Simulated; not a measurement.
# Ionisation of Nb: one atom, several choices of relativity

How much does the choice of relativity matter for taking an electron from Nb? Both Nb ([Kr] 4d4 5s1) and Nb⁺ ([Kr] 4d4) are run for each choice.

Program: a radial shooting solver on a logarithmic mesh, Libxc functionals. Level of theory: Kohn-Sham, PBE, spin-unpolarised, spherical densities. These are calculated values, not measurements, unless marked.

## (1) The system

```
element       : niobium (Z = 41)
charge        : 0
electrons     : 41
configuration : [Kr] 4d4 5s1
ion           : Nb⁺, [Kr] 4d4
choices       : non-relativistic; scalar-relativistic; Dirac, 2j+1 shares; Dirac, low j first; scalar-relativistic, finite nucleus; Dirac, 2j+1 shares, finite nucleus; Dirac, c × 100; Dirac, c × 1.25; Dirac, c × 1.5
```

## (2) non-relativistic: Nb

Settings of this run:

```text
Z 41
configuration [Kr] 4d4 5s1 5p0 6s0
relativity non-relativistic
functional pbe,pbe
spin unpolarised
nucleus point
```

## (3) non-relativistic: Nb⁺

Settings of this run:

```text
Z 41
configuration [Kr] 4d4
relativity non-relativistic
functional pbe,pbe
spin unpolarised
nucleus point
```

## (4) scalar-relativistic: Nb

Settings of this run:

```text
Z 41
configuration [Kr] 4d4 5s1 5p0 6s0
relativity scalar-relativistic
functional pbe,pbe
spin unpolarised
nucleus point
c 137.035999084
```

## (5) scalar-relativistic: Nb⁺

Settings of this run:

```text
Z 41
configuration [Kr] 4d4
relativity scalar-relativistic
functional pbe,pbe
spin unpolarised
nucleus point
c 137.035999084
```

## (6) Dirac, 2j+1 shares: Nb

Settings of this run:

```text
Z 41
configuration [Kr] 4d4 5s1 5p0 6s0
relativity Dirac
functional pbe,pbe
spin unpolarised
j_filling average
nucleus point
c 137.035999084
```

## (7) Dirac, 2j+1 shares: Nb⁺

Settings, as their differences from step 6:

```diff
@@ -1,3 +1,3 @@
 Z 41
-configuration [Kr] 4d4 5s1 5p0 6s0
+configuration [Kr] 4d4
 relativity Dirac
```

## (8) Dirac, low j first: Nb

Settings of this run:

```text
Z 41
configuration [Kr] 4d4 5s1 5p0 6s0
relativity Dirac
functional pbe,pbe
spin unpolarised
j_filling energy
nucleus point
c 137.035999084
```

## (9) Dirac, low j first: Nb⁺

Settings, as their differences from step 8:

```diff
@@ -1,3 +1,3 @@
 Z 41
-configuration [Kr] 4d4 5s1 5p0 6s0
+configuration [Kr] 4d4
 relativity Dirac
```

## (10) scalar-relativistic, finite nucleus: Nb

Settings of this run:

```text
Z 41
configuration [Kr] 4d4 5s1 5p0 6s0
relativity scalar-relativistic
functional pbe,pbe
spin unpolarised
nucleus finite rms 4.324 fm
c 137.035999084
```

## (11) scalar-relativistic, finite nucleus: Nb⁺

Settings of this run:

```text
Z 41
configuration [Kr] 4d4
relativity scalar-relativistic
functional pbe,pbe
spin unpolarised
nucleus finite rms 4.324 fm
c 137.035999084
```

## (12) Dirac, 2j+1 shares, finite nucleus: Nb

Settings of this run:

```text
Z 41
configuration [Kr] 4d4 5s1 5p0 6s0
relativity Dirac
functional pbe,pbe
spin unpolarised
j_filling average
nucleus finite rms 4.324 fm
c 137.035999084
```

## (13) Dirac, 2j+1 shares, finite nucleus: Nb⁺

Settings, as their differences from step 12:

```diff
@@ -1,3 +1,3 @@
 Z 41
-configuration [Kr] 4d4 5s1 5p0 6s0
+configuration [Kr] 4d4
 relativity Dirac
```

## (14) Dirac, c × 100: Nb

Settings of this run:

```text
Z 41
configuration [Kr] 4d4 5s1 5p0 6s0
relativity Dirac
functional pbe,pbe
spin unpolarised
j_filling average
nucleus point
c 13703.59991
```

## (15) Dirac, c × 100: Nb⁺

Settings, as their differences from step 14:

```diff
@@ -1,3 +1,3 @@
 Z 41
-configuration [Kr] 4d4 5s1 5p0 6s0
+configuration [Kr] 4d4
 relativity Dirac
```

## (16) Dirac, c × 1.25: Nb

Settings of this run:

```text
Z 41
configuration [Kr] 4d4 5s1 5p0 6s0
relativity Dirac
functional pbe,pbe
spin unpolarised
j_filling average
nucleus point
c 171.295
```

## (17) Dirac, c × 1.25: Nb⁺

Settings of this run:

```text
Z 41
configuration [Kr] 4d4
relativity Dirac
functional pbe,pbe
spin unpolarised
j_filling average
nucleus point
c 171.295
```

## (18) Dirac, c × 1.5: Nb

Settings of this run:

```text
Z 41
configuration [Kr] 4d4 5s1 5p0 6s0
relativity Dirac
functional pbe,pbe
spin unpolarised
j_filling average
nucleus point
c 205.554
```

## (19) Dirac, c × 1.5: Nb⁺

Settings of this run:

```text
Z 41
configuration [Kr] 4d4
relativity Dirac
functional pbe,pbe
spin unpolarised
j_filling average
nucleus point
c 205.554
```

Before running it: what results should come out? Wanted: for each run, relativity; E(Nb); Δ-SCF; −ε(HOMO); <r> HOMO; error.

**Answer**, as computed:

```tsv
relativity	E(Nb) (hartree)	Δ-SCF (eV)	−ε(HOMO) (eV)	<r> HOMO (bohr)	error (eV)
non-relativistic	-3755.03232	6.306	3.238	2.172	-0.45
scalar-relativistic	-3819.61213	6.637	3.040	2.215	-0.12
Dirac, 2j+1 shares	-3820.11076	6.638	2.980	2.230	-0.12
Dirac, low j first	-3820.12436	6.609	3.061	2.206	-0.15
scalar-relativistic, finite nucleus	-3819.56357	6.637	3.040	2.215	-0.12
Dirac, 2j+1 shares, finite nucleus	-3820.06212	6.638	2.980	2.230	-0.12
Dirac, c × 100	-3755.03855	6.306	3.238	2.172	-0.45
Dirac, c × 1.25	-3796.01027	6.513	3.071	2.209	-0.25
Dirac, c × 1.5	-3783.24378	6.448	3.122	2.197	-0.31
```

The NIST Atomic Spectra Database lists 6.759 eV (measured). The smallest miss is that of Dirac, 2j+1 shares (-0.12 eV), the largest that of non-relativistic (-0.45 eV). Runs with a scaled speed of light are not ranked. The ionisation energies span 0.33 eV, the total energies of Nb 1771 eV (scaled speeds of light included): most of the change in the total cancels in the difference. From the non-relativistic level to Dirac, 2j+1 shares, finite nucleus the 1s level goes from -18359.4 to -18799.4 eV and the ionisation energy moves by +0.33 eV. Levels marked c × scale the speed of light and are no model of nature. Spin polarisation and multiplet splitting of open shells are left out at every level.

**Sources of the measured values.**

NIST Atomic Spectra Database reports: ionisation energy of Nb 6.75885 eV.

Cost: 18 timed runs behind this took 0.07 to 0.14 s of wall time each (median 0.11 s), on one thread (processor not recorded).
